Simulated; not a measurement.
**LiBeB: one candidate structure**

Aim: relax LiBeB from this start, MnNbSi type (P-62m, No. 189), and see where it ends.

Program: an electronic-structure code. Level of theory: DFT PBEsol, scalar-relativistic, plane waves, PAW. These are calculated values, not measurements.

### 1 The system as given

Symmetry: P-62m, No. 189, hexagonal system. Conventional cell: a = 5.825 Å, b = 5.825 Å, c = 3.225 Å, α = 90.00°, β = 90.00°, γ = 120.00°. Li (site symmetry m2m) has 5 B at 2.39 Å and 6 Be at 2.59 to 2.64 Å in its first shell of neighbours. Around Be (site symmetry m2m) lie 4 B at 2.14 to 2.26 Å and 2 Be at 2.44 Å. Around B (site symmetry -6) lie 3 Be at 2.26 Å and 6 Li at 2.39 Å. Around B (site symmetry -62m) lie 6 Be at 2.14 Å and 3 Li at 2.39 Å.

As a file:

```cif
data_structure
_symmetry_space_group_name_H-M 'P-62m'
_symmetry_Int_Tables_number 189
_cell_length_a 5.8246
_cell_length_b 5.8246
_cell_length_c 3.2255
_cell_angle_alpha 90.000
_cell_angle_beta 90.000
_cell_angle_gamma 120.000
_cell_volume 94.77
loop_
_atom_site_label
_atom_site_type_symbol
_atom_site_symmetry_multiplicity
_atom_site_Wyckoff_symbol
_atom_site_fract_x
_atom_site_fract_y
_atom_site_fract_z
_atom_site_occupancy
Li1 Li 3 g 0.58900 0.00000 0.50000 1
Be1 Be 3 f 0.24200 0.00000 0.00000 1
B1 B 2 c 0.33333 0.66667 0.00000 1
B2 B 1 b 0.00000 0.00000 0.50000 1
```

This is candidate A: MnNbSi type (P-62m, No. 189).

### 2 A first look at the start (candidate A)

input.yaml reads:

```yaml
crystal:
  lattice:
    - [5.8245762498, 0.0, 0.0]
    - [-2.9122881249, 5.0442309986, 0.0]
    - [0.0, 0.0, 3.2254859735]
  atoms:
    - { symbol: Li, position: [0.589, 0.0, 0.5] }
    - { symbol: Li, position: [0.411, 0.411, 0.5] }
    - { symbol: Li, position: [0.0, 0.589, 0.5] }
    - { symbol: Be, position: [0.242, 0.0, 0.0] }
    - { symbol: Be, position: [0.758, 0.758, 0.0] }
    - { symbol: Be, position: [0.0, 0.242, 0.0] }
    - { symbol: B, position: [0.3333333333, 0.6666666667, 0.0] }
    - { symbol: B, position: [0.6666666667, 0.3333333333, 0.0] }
    - { symbol: B, position: [0.0, 0.0, 0.5] }
basis:
  ecutwfc: 420
kpoints:
  mp_grid: { grid: [6, 6, 6] }
hamiltonian:
  xc: pbesol
scf:
  occupations: { method: gaussian, width: 0.1 }
  lower_state_search: "off"
output:
  forces: true
  stress: true
  eigenvalues: true
```

On the command line:

```console
dft run input.yaml --threads 1 --pin off --max-ram 2560MiB --backend cpu --events-out ev --progress --plain --runs-dir out
```

The program printed, shortened:

```text
Warning: RAYON_NUM_THREADS=1 ignored (pool sized by the plan → 1); use --threads N
[...]
Pseudopotentials: kind: paw
Pseudopotential: Li, paw, valence charge 3, recommended cutoff 420 eV (normal), Li.paw
Pseudopotential: Be, paw, valence charge 2, recommended cutoff 420 eV (normal), Be.paw
Pseudopotential: B, paw, valence charge 3, recommended cutoff 420 eV (normal), B.paw
Functional definition: PBEsol
[...]
Crystal: 9 atoms, lattice volume = 94.766 Å³
Basis set: ecut = 420 eV, 1895 PW (Γ), exchange–correlation on 80×80×48 points (8 copies of the dense FFT grid, shifted against one another)
Bands: 21, of which v1, the nominal top of the filled ones, is band 12 counted from 1 (11 counted from 0)
Symmetry: 12 space group operations
[...]
  atom   3  Li     0.03801800    -0.06584911    -0.00000000
  atom   4  Be    -0.05387028     0.00000000     0.00000000
  atom   5  Be     0.02693514     0.04665303     0.00000000
  atom   6  Be     0.02693514    -0.04665303     0.00000000
  atom   7  B      0.00000000     0.00000000     0.00000000
  atom   8  B     -0.00000000    -0.00000000     0.00000000
[...]
--- Stress (GPa, compression-positive) ---
      -13.882026      -0.000000       0.000000
       -0.000000     -13.882026      -0.000000
        0.000000      -0.000000     -12.284374
  P = ⅓ Tr σ = -13.3495 GPa (-133.495 kbar)
--- Band table (eV; the first three rows and the last of 28) ---
  k-point 0: bands = ["-39.7494", "-39.7368", "-39.7368", "-4.9742", "-2.3277", "-1.5084", "0.2437", "0.2437", "1.4421", "1.4421", "4.2223", "6.1873", "6.1873", "7.1004", "7.9633", "9.6015", "10.9361", "10.9361", "11.0171", "11.1123", "11.1123"]
[...]
```

Run time: 5.5 s. Hardware: 1 thread of Arm Neoverse V1, shared host; peak memory 0.32 GiB.

Read-out: pressure -13.3 GPa, largest force 0.08 eV/Å, gap on this mesh none (metal). Stress or forces are large, so a loose relaxation on a coarse mesh comes first.

### 3 Rough relaxation on the coarse mesh (candidate A)

input.yaml: that of step 2 with these lines changed.

```diff
@@ -18,3 +18,3 @@
 kpoints:
-  mp_grid: { grid: [6, 6, 6] }
+  mp_grid: { grid: [3, 3, 6] }
 hamiltonian:
@@ -28 +28,6 @@
   eigenvalues: true
+relax:
+  adjacent_minimum: "off"
+  f_tol: 0.04
+  max_steps: 70
+  cell: { stress_tol: 0.4 }
```

On the command line:

```console
dft run input.yaml --threads 1 --pin off --max-ram 2560MiB --backend cpu --events-out ev --progress --plain --runs-dir out
```

The program printed:

```text
Warning: RAYON_NUM_THREADS=1 ignored (pool sized by the plan → 1); use --threads N
Engine: dft, aarch64-unknown-linux-gnu
[... 5 set-up lines as earlier in the session ...]
  exchange = pbesol_x
  correlation = pbesol_c
Crystal: 9 atoms, lattice volume = 94.766 Å³
Basis set: ecut = 420 eV, 1895 PW (Γ), exchange–correlation on 80×80×48 points (8 copies of the dense FFT grid, shifted against one another)
Bands: 21, of which v1, the nominal top of the filled ones, is band 12 counted from 1 (11 counted from 0)
[... 1 set-up line as earlier in the session ...]
Space group: P-62m (ITA 189), of the structure as read, at distance tolerance 4.6e-5 Å
k-points: 12 of 54 (time reversal used)
Non-local potential: Li, projectors of the file, l = 0: 3, l = 1: 2, l = 2: 1
Non-local potential: Be, projectors of the file, l = 0: 2, l = 1: 2, l = 2: 1
Non-local potential: B, projectors of the file, l = 0: 2, l = 1: 2, l = 2: 1
PAW form: soft (Blöchl's): semilocal exchange-correlation on the pseudo side does not see the compensation charge
PAW frozen core: Be, regenerated for the run's functional, and the local potential with it (the file was generated under x = pbe(κ = 0.804, μ = 0.2195149727645171), c = pbe(β = 0.06672455060314922))
PAW frozen core: B, regenerated for the run's functional, and the local potential with it (the file was generated under x = pbe(κ = 0.804, μ = 0.2195149727645171), c = pbe(β = 0.06672455060314922))
PAW one-centre angular grid: Li, 110 points (default); XC on 64 Gauss nodes
PAW one-centre angular grid: Be, 110 points (default); XC on 64 Gauss nodes
PAW one-centre angular grid: B, 110 points (default); XC on 64 Gauss nodes
Initial density: superposition of atomic densities (neutral atoms: chi_scale 0, normalization atom), corrected by the library's trained network
Initial wavefunctions: pseudopotential atomic-orbital guess
Functional: x = pbesol(κ = 0.804, μ = 0.12345679012345678), c = pbesol(β = 0.046)
SCF iter   1: F=—  HF=-1333.812880 eV  |F-HF|=—  |Δ(HF+E_count)|=         —  Δρ=3.97e-3  dr2=2.45e-2  ethr=1.77e-3  ⟨swp⟩=6.2  Hψ=1389  notcnv=0  defer=6
preconditioner: auto → Kerker (q_TF=auto, 2.170 Å⁻¹)  [metal: Δε(μ)=0.037 eV  Ē_g=7.913 eV  σ=0.100 eV  W_gap=0.20  n_scr=14 (ndim 8)  ℏωp=16.2 eV  f_vac=0.000  D(μ)=5.48/eV (n_scr^D=56)]
SCF iter   2: F=—  HF=-1333.807236 eV  |F-HF|=—  |Δ(HF+E_count)|=   5.64e-3  Δρ=2.22e-3  dr2=6.36e-3  ethr=1.02e-4  ⟨swp⟩=1.0  Hψ=348  notcnv=0  defer=10
SCF iter   3: F=—  HF=-1333.805345 eV  |F-HF|=—  |Δ(HF+E_count)|=   1.89e-3  Δρ=5.78e-4  dr2=1.00e-3  ethr=2.65e-5  ⟨swp⟩=2.1  Hψ=324  notcnv=0  defer=10
SCF iter   4: F=—  HF=-1333.805163 eV  |F-HF|=—  |Δ(HF+E_count)|=   1.82e-4  Δρ=1.93e-4  dr2=6.53e-5  ethr=4.17e-6  ⟨swp⟩=1.3  Hψ=235  notcnv=0  defer=10
SCF iter   5: F=—  HF=-1333.805081 eV  |F-HF|=—  |Δ(HF+E_count)|=   8.12e-5  Δρ=6.86e-5  dr2=7.02e-6  ethr=2.72e-7  ⟨swp⟩=2.2  Hψ=309  notcnv=0  defer=10
SCF iter   6: F=—  HF=-1333.805080 eV  |F-HF|=—  |Δ(HF+E_count)|=   1.35e-6  Δρ=1.79e-5  dr2=3.34e-7  ethr=2.92e-8  ⟨swp⟩=2.0  Hψ=289  notcnv=0  defer=10
SCF iter   7: F=-1333.805080 eV  HF=-1333.805080 eV  |F-HF|=2.80e-11  |Δ(HF+E_count)|=   6.70e-8  Δρ=2.43e-6  dr2=4.45e-9  ethr=4.17e-10  ⟨swp⟩=8.5  Hψ=1049  notcnv=0
SCF 1 converged in 7 iterations: F = -1333.805080 eV  dr2 = 4.45e-9
relax step   1: F+E_penalty+E_count = -1333.80507989 eV  Δ(F+E_penalty+E_count) = +0.000e0 eV  max|allowed force component| = 9.539e-2 eV/Å  Δτ_max = 0.0000 Å  P = -13.029 GPa  Ω = 94.766 Å³  (7 SCF iters, dr2 threshold 1.00e-7 eV, accepted)
Crystal: 9 atoms, lattice volume = 82.024 Å³
Basis set: ecut = 420 eV, 1607 PW (Γ), exchange–correlation on 80×80×48 points (8 copies of the dense FFT grid, shifted against one another)
Initial density: handed on by an earlier stage of this run
Initial wavefunctions: those handed on with the density
iter 1 solved again at ethr=2.21e-4 eV; its pass at ethr=3.10e-3 eV (dr2=5.31e-2 eV) is discarded
SCF iter   1: F=—  HF=-1334.565326 eV  |F-HF|=—  |Δ(HF+E_count)|=         —  Δρ=6.39e-3  dr2=5.34e-2  ethr=2.21e-4  ⟨swp⟩=1.6  Hψ=1484  notcnv=0
preconditioner: auto → none  [metal: Δε(μ)=0.061 eV  Ē_g=8.664 eV  σ=0.100 eV  W_gap=0.32  n_scr=8 (ndim 8)  ℏωp=17.4 eV  f_vac=0.000  D(μ)=6.02/eV (n_scr^D=68)]
SCF iter   2: F=—  HF=-1334.548456 eV  |F-HF|=—  |Δ(HF+E_count)|=   1.69e-2  Δρ=1.81e-3  dr2=3.21e-3  ethr=2.21e-4  ⟨swp⟩=2.2  Hψ=348  notcnv=0
SCF iter   3: F=—  HF=-1334.547295 eV  |F-HF|=—  |Δ(HF+E_count)|=   1.16e-3  Δρ=4.29e-4  dr2=1.16e-4  ethr=1.34e-5  ⟨swp⟩=2.6  Hψ=370  notcnv=0
SCF iter   4: F=—  HF=-1334.547272 eV  |F-HF|=—  |Δ(HF+E_count)|=   2.33e-5  Δρ=7.03e-5  dr2=2.40e-6  ethr=4.85e-7  ⟨swp⟩=2.2  Hψ=402  notcnv=0
iter 5 did not close the SCF: its close was put off for the readings that it lacked (scf_convergence_deferred on its scf_iter line)
SCF iter   5: F=-1334.547273 eV  HF=-1334.547273 eV  |F-HF|=1.46e-8  |Δ(HF+E_count)|=   1.17e-6  Δρ=8.57e-6  dr2=3.97e-8  ethr=9.98e-9  ⟨swp⟩=2.0  Hψ=288  notcnv=0
SCF iter   6: F=-1334.547273 eV  HF=-1334.547273 eV  |F-HF|=2.50e-10  |Δ(HF+E_count)|=   2.32e-8  Δρ=1.08e-6  dr2=7.10e-10  ethr=1.66e-10  ⟨swp⟩=2.5  Hψ=795  notcnv=0
SCF 2 converged in 6 iterations: F = -1334.547273 eV  dr2 = 7.10e-10
relax step   2: F+E_penalty+E_count = -1334.54727323 eV  Δ(F+E_penalty+E_count) = -7.422e-1 eV  max|allowed force component| = 1.474e-1 eV/Å  Δτ_max = 0.0311 Å  P = -4.357 GPa  Ω = 82.024 Å³  energy of the carried Pulay correction = +5.165e-3 eV  (6 SCF iters, dr2 threshold 9.00e-7 eV, accepted)
Crystal: 9 atoms, lattice volume = 76.880 Å³
Basis set: ecut = 420 eV, 1493 PW (Γ), exchange–correlation on 80×80×48 points (8 copies of the dense FFT grid, shifted against one another)
iter 1 solved again at ethr=4.35e-4 eV; its pass at ethr=3.10e-3 eV (dr2=1.04e-1 eV) is discarded
SCF iter   1: F=—  HF=-1334.655072 eV  |F-HF|=—  |Δ(HF+E_count)|=         —  Δρ=7.86e-3  dr2=1.04e-1  ethr=4.35e-4  ⟨swp⟩=1.6  Hψ=1444  notcnv=0
preconditioner: auto → none  [metal: Δε(μ)=0.098 eV  Ē_g=9.033 eV  σ=0.100 eV  W_gap=0.47  n_scr=8 (ndim 8)  ℏωp=18.0 eV  f_vac=0.000  D(μ)=6.40/eV (n_scr^D=68)]
SCF iter   2: F=—  HF=-1334.635102 eV  |F-HF|=—  |Δ(HF+E_count)|=   2.00e-2  Δρ=2.33e-3  dr2=3.52e-3  ethr=4.35e-4  ⟨swp⟩=1.2  Hψ=255  notcnv=0
SCF iter   3: F=—  HF=-1334.634405 eV  |F-HF|=—  |Δ(HF+E_count)|=   6.97e-4  Δρ=6.77e-4  dr2=2.86e-4  ethr=1.47e-5  ⟨swp⟩=2.3  Hψ=366  notcnv=0
SCF iter   4: F=—  HF=-1334.634349 eV  |F-HF|=—  |Δ(HF+E_count)|=   5.53e-5  Δρ=1.07e-4  dr2=7.60e-6  ethr=1.19e-6  ⟨swp⟩=1.2  Hψ=280  notcnv=0
iter 5 did not close the SCF: its close was put off for the readings that it lacked (scf_convergence_deferred on its scf_iter line)
SCF iter   5: F=-1334.634349 eV  HF=-1334.634349 eV  |F-HF|=8.12e-8  |Δ(HF+E_count)|=   1.15e-7  Δρ=1.92e-5  dr2=2.35e-7  ethr=3.17e-8  ⟨swp⟩=1.5  Hψ=284  notcnv=0
SCF iter   6: F=-1334.634349 eV  HF=-1334.634349 eV  |F-HF|=7.02e-9  |Δ(HF+E_count)|=   1.58e-8  Δρ=4.78e-6  dr2=1.71e-8  ethr=9.81e-10  ⟨swp⟩=2.7  Hψ=798  notcnv=0
SCF 3 converged in 6 iterations: F = -1334.634349 eV  dr2 = 1.71e-8
relax step   3: F+E_penalty+E_count = -1334.63434937 eV  Δ(F+E_penalty+E_count) = -8.708e-2 eV  max|allowed force component| = 3.380e-1 eV/Å  Δτ_max = 0.0130 Å  P = +1.341 GPa  Ω = 76.880 Å³  energy of the carried Pulay correction = +7.468e-3 eV  (6 SCF iters, dr2 threshold 9.00e-7 eV, accepted)
[... 12 lines left out ...]
relax step   4: F+E_penalty+E_count = -1334.68373577 eV  Δ(F+E_penalty+E_count) = -4.939e-2 eV  max|allowed force component| = 5.696e-1 eV/Å  Δτ_max = 0.0683 Å  P = +10.266 GPa  Ω = 71.132 Å³  energy of the carried Pulay correction = +1.021e-2 eV  (6 SCF iters, dr2 threshold 9.00e-7 eV, accepted)
[... 11 lines left out ...]
relax step   5: F+E_penalty+E_count = -1334.85205354 eV  Δ(F+E_penalty+E_count) = -1.683e-1 eV  max|allowed force component| = 1.130e-1 eV/Å  Δτ_max = 0.0342 Å  P = +2.623 GPa  Ω = 75.832 Å³  energy of the carried Pulay correction = +7.954e-3 eV  (6 SCF iters, dr2 threshold 9.00e-7 eV, accepted)
[... 12 lines left out ...]
relax step   6: F+E_penalty+E_count = -1334.92273887 eV  Δ(F+E_penalty+E_count) = -7.069e-2 eV  max|allowed force component| = 5.934e-2 eV/Å  Δτ_max = 0.0392 Å  P = +0.844 GPa  Ω = 77.131 Å³  energy of the carried Pulay correction = +7.353e-3 eV  (6 SCF iters, dr2 threshold 9.00e-7 eV, accepted)
[... 13 lines left out ...]
relax step   7: F+E_penalty+E_count = -1334.92460978 eV  Δ(F+E_penalty+E_count) = -1.871e-3 eV  max|allowed force component| = 7.233e-2 eV/Å  Δτ_max = 0.0086 Å  P = -0.180 GPa  Ω = 77.923 Å³  energy of the carried Pulay correction = +6.990e-3 eV  (6 SCF iters, dr2 threshold 9.00e-7 eV, accepted)
[... 12 lines left out ...]
relax step   8: F+E_penalty+E_count = -1334.92536332 eV  Δ(F+E_penalty+E_count) = -7.535e-4 eV  max|allowed force component| = 2.680e-3 eV/Å  Δτ_max = 0.0050 Å  P = -0.023 GPa  Ω = 77.793 Å³  energy of the carried Pulay correction = +7.049e-3 eV  (6 SCF iters, dr2 threshold 3.27e-7 eV, accepted)
Basis set: ecut = 420 eV, 1553 PW (Γ), exchange–correlation on 72×72×48 points (8 copies of the dense FFT grid, shifted against one another)
Initial wavefunctions: pseudopotential atomic-orbital guess (no wavefunctions were taken with the density)
iter 1 solved again at ethr=2.24e-6 eV; its pass at ethr=3.10e-3 eV (dr2=5.37e-4 eV) is discarded
SCF iter   1: F=—  HF=-1334.922806 eV  |F-HF|=—  |Δ(HF+E_count)|=         —  Δρ=1.40e-4  dr2=1.50e-6  ethr=2.24e-6  ⟨swp⟩=2.1  Hψ=1840  notcnv=0
eigensolver tolerance schedule: the retry pair's looser diagonalisation over-reported the residual by 357.38 of it (diagonalisation noise at 0.35 of the residual, at the tolerance the schedule requests for it); recorded, not acted on — ethr = c·dr2/N_el stays at c = 1.0e-1
preconditioner: auto → none  [insulator: Δε(μ)=0.164 eV  Ē_g=9.036 eV  σ=0.100 eV  W_gap=0.75  n_scr=8 (ndim 8)  ℏωp=17.9 eV  f_vac=0.000  D(μ)=3.35/eV (n_scr^D=32)  ε∞_Penn≈4.9]
SCF iter   2: F=—  HF=-1334.922801 eV  |F-HF|=—  |Δ(HF+E_count)|=   5.02e-6  Δρ=7.13e-5  dr2=3.86e-7  ethr=6.24e-9  ⟨swp⟩=2.5  Hψ=386  notcnv=0
iter 3 did not close the SCF: its close was put off for the readings that it lacked (scf_convergence_deferred on its scf_iter line)
SCF iter   3: F=-1334.922803 eV  HF=-1334.922803 eV  |F-HF|=7.86e-10  |Δ(HF+E_count)|=   1.91e-6  Δρ=2.07e-6  dr2=2.28e-9  ethr=1.61e-9  ⟨swp⟩=2.4  Hψ=405  notcnv=0
iter 4 did not close the SCF: its close was put off for the readings that it lacked (scf_convergence_deferred on its scf_iter line)
SCF iter   4: F=-1334.922803 eV  HF=-1334.922803 eV  |F-HF|=3.75e-11  |Δ(HF+E_count)|=  6.57e-11  Δρ=5.96e-7  dr2=8.86e-11  ethr=9.51e-12  ⟨swp⟩=2.2  Hψ=366  notcnv=0
iter 5 did not close the SCF: its close was put off for the readings that it lacked (scf_convergence_deferred on its scf_iter line)
SCF iter   5: F=-1334.922803 eV  HF=-1334.922803 eV  |F-HF|=1.71e-11  |Δ(HF+E_count)|=  5.98e-11  Δρ=1.03e-7  dr2=2.18e-11  ethr=1.00e-12  ⟨swp⟩=2.0  Hψ=394  notcnv=0
SCF iter   6: F=-1334.922803 eV  HF=-1334.922803 eV  |F-HF|=2.27e-13  |Δ(HF+E_count)|=  3.87e-12  Δρ=1.18e-8  dr2=7.60e-14  ethr=1.00e-12  ⟨swp⟩=1.0  Hψ=552  notcnv=0
SCF 9 converged in 6 iterations: F = -1334.922803 eV  dr2 = 7.60e-14
relax step   9: F+E_penalty+E_count = -1334.92280261 eV  Δ(F+E_penalty+E_count) = +2.561e-3 eV  max|allowed force component| = 2.811e-3 eV/Å  Δτ_max = 0.0000 Å  P = -0.074 GPa  Ω = 77.793 Å³  stress off target by 1.19e-1 GPa  SCF on the basis re-selected at this cell (its energy is not comparable with the rows above)  (6 SCF iters)
basis re-selected at this cell: Δ(F+E_penalty+E_count) = +2.561e-3 eV, ΔP = -0.051 GPa vs the last step (what re-selecting the basis moved, of the pressure what is left beyond the Pulay correction that the steps carried, after the strain that the cell walked since its last selection, with what the two solves' SCF thresholds leave and, on support functions, any second-order correction that the steps lacked; it is no measure of the basis error at this ecutwfc). The dense FFT grid was sized anew with the basis: this SCF ran on 36×36×24 points, the steps before it on 40×40×24, so part of this shift can come from that change (see relax.cell in the input reference). This SCF's stress stands 1.19e-1 GPa from its target on what of the cell is left free (relax.cell.stress_tol is 4.00e-1 GPa) and its largest allowed force component is 2.81e-3 eV/Å (relax.f_tol is 4.00e-2 eV/Å): within both
SCF converged after 6 iterations
Free energy (F): -1334.922803 eV
Harris-Foulkes:  -1334.922803 eV  (|F-HF|=2.27e-13)
Internal energy: -1334.906049 eV  (E = F + TS)
E sigma→0 (E₀):  -1334.914426 eV
Entropy (-TS):   -0.016754 eV (-1.862 meV/atom)
Fermi energy:    6.006445 eV
--- Per-component energies (eV) ---
  E_band       = -197.349537
  E_kinetic    = 262.674005
  E_local      = -359.999555  (includes V_loc(G=0)·N_el)
  E_nonlocal   = -46.391524
  E_hartree    = 103.749451
  E_xc         = -183.488946
  E_vxc        = -214.031187  (∫ρ·V_xc dr)
  E_paw        = -456.799059  (= ΣΔE_a)
  E_vpaw       = -47.100213  (= ΣTr[D̂ρ^β])
  E_aug_tail   = 0.000039  (compensation charges beyond the density's cutoff)
  E_ewald      = -654.723187
  E_core_change = 0.072727  (= ΣΔE_core)
  E_smearing   = -0.016754  (= −TS)
  E_closure    = 0.000000  (closes the sum)
  Σ components = -1334.922803   (vs F -1334.922803, Δ=0.00e0)
--- Forces (eV/Å), atoms counted from 1 ---
  atom   1  Li     0.00088587     0.00000000     0.00000000
  atom   2  Li    -0.00044293    -0.00076718     0.00000000
  atom   3  Li    -0.00044293     0.00076718     0.00000000
  atom   4  Be    -0.00281119    -0.00000000     0.00000000
  atom   5  Be     0.00140559     0.00243456    -0.00000000
  atom   6  Be     0.00140559    -0.00243456     0.00000000
  atom   7  B      0.00000000     0.00000000    -0.00000000
  atom   8  B      0.00000000    -0.00000000     0.00000000
  atom   9  B      0.00000000     0.00000000    -0.00000000
  max |Σ_I F_I| component: 1.10e-16 eV/Å
--- Stress (GPa, compression-positive) ---
       -0.119328       0.000000      -0.000000
        0.000000      -0.119328      -0.000000
       -0.000000      -0.000000       0.016996
  P = ⅓ Tr σ = -0.0739 GPa (-0.739 kbar)
--- Band table (eV; the first three rows and the last of 12) ---
  k-point 0: bands = ["-38.0522", "-38.0029", "-38.0029", "-4.2882", "-0.8824", "0.1558", "1.6131", "1.6131", "2.5819", "2.5819", "4.0178", "7.8880", "8.5972", "8.5972", "9.1473", "10.1120", "12.3354", "12.3354", "14.3836", "14.3836", "14.4464"]
  k-point 1: bands = ["-38.0510", "-38.0019", "-38.0019", "-4.0444", "-0.7760", "0.4420", "1.8939", "1.8939", "2.6244", "2.6244", "2.7673", "6.7887", "7.6848", "7.8400", "7.8400", "11.6796", "11.6796", "12.0849", "14.0972", "14.0972", "15.4311"]
  k-point 2: bands = ["-38.0486", "-37.9999", "-37.9999", "-3.3466", "-0.7815", "1.1330", "1.2463", "2.6677", "2.6677", "2.7509", "2.7509", "5.1823", "5.4408", "6.0965", "6.0965", "11.5006", "11.5006", "12.9556", "12.9556", "15.6048", "16.1224"]
  k-point 11: bands = ["-38.0229", "-38.0229", "-37.9993", "-1.2060", "-1.0042", "-1.0042", "-0.7298", "2.4398", "2.4398", "3.3933", "5.1091", "5.1091", "5.8926", "5.8926", "7.8399", "10.6981", "10.6981", "11.3999", "12.9982", "12.9982", "13.1276"]
--- Relaxed structure (8 steps of the walk, 8 accepted, 1 SCFs on fresh bases) ---
  F+E_penalty+E_count = -1334.92280261 eV   max|allowed force component| = 2.811e-3 eV/Å   (the final SCF, on the basis selected at the relaxed cell)
  cell:  # Å, volume = 77.7926 Å³
    - [5.217664220563181, 6.069186258806697e-33, 8.755212596587669e-18]
    - [-2.6088321102815906, 4.5186297634248485, -4.3776062982938306e-18]
    - [4.848389687797691e-18, 2.645608020146526e-33, 3.299554257993349]
  atoms:
    - { symbol: Li, position: [0.5661313504167923, 1.1463415510095807e-19, 0.5000000000000001] }
    - { symbol: Li, position: [0.4338686495832077, 0.43386864958320775, 0.5000000000000001] }
    - { symbol: Li, position: [-4.646130416642995e-19, 0.5661313504167923, 0.5000000000000001] }
    - { symbol: Be, position: [0.2369396778369114, 1.1463415510095828e-19, 1.6908548348743082e-19] }
    - { symbol: Be, position: [0.7630603221630886, 0.7630603221630887, -8.454274174371584e-20] }
    - { symbol: Be, position: [-1.3877787807814457e-17, 0.23693967783691136, -8.454274174371642e-20] }
    - { symbol: B, position: [0.3333333333333333, 0.6666666666666667, -9.062765420296383e-34] }
    - { symbol: B, position: [0.6666666666666667, 0.3333333333333333, 7.703719777548943e-34] }
    - { symbol: B, position: [3.9651038661803017e-19, 1.1463415510095823e-19, 0.5000000000000001] }
```

Run time: 27 s. Hardware: 1 thread of Arm Neoverse V1, shared host; peak memory 0.32 GiB.

The steps of the relaxation:

| step | E - E(step 1) (eV/cell) | largest force component (eV/Å) | pressure (GPa) | volume (Å³) |
| --- | --- | --- | --- | --- |
| 1 | 0.0000 | 0.0954 | -13.03 | 94.77 |
| 2 | -0.7422 | 0.1474 | -4.36 | 82.02 |
| 3 | -0.8293 | 0.3380 | 1.34 | 76.88 |
| 4 | -0.8787 | 0.5696 | 10.27 | 71.13 |
| 5 | -1.0470 | 0.1130 | 2.62 | 75.83 |
| 6 | -1.1177 | 0.0593 | 0.84 | 77.13 |
| 7 | -1.1195 | 0.0723 | -0.18 | 77.92 |
| 8 | -1.1203 | 0.0027 | -0.02 | 77.79 |
| 9 | -1.1177 | 0.0028 | -0.07 | 77.79 |

Step 1 is the start. Step 9 repeats the geometry before it on a plane-wave basis chosen anew for that cell, so its energy need not be comparable with the rows above.

|  | before | after | change |
| --- | --- | --- | --- |
| a (Å) | 5.825 | 5.218 | -10.4 % |
| b (Å) | 5.825 | 5.218 | -10.4 % |
| c (Å) | 3.225 | 3.300 | +2.3 % |
| volume (Å³/atom) | 10.53 | 8.64 | -17.9 % |
| shortest distance (Å) | 2.142 | 2.038 | -4.9 % |
| space group (0.01 Å) | P-62m | P-62m | same |

The run keeps the 12 symmetry operations of the start, so it could not have lowered the symmetry.

(Part 1 of 3 ends here.)
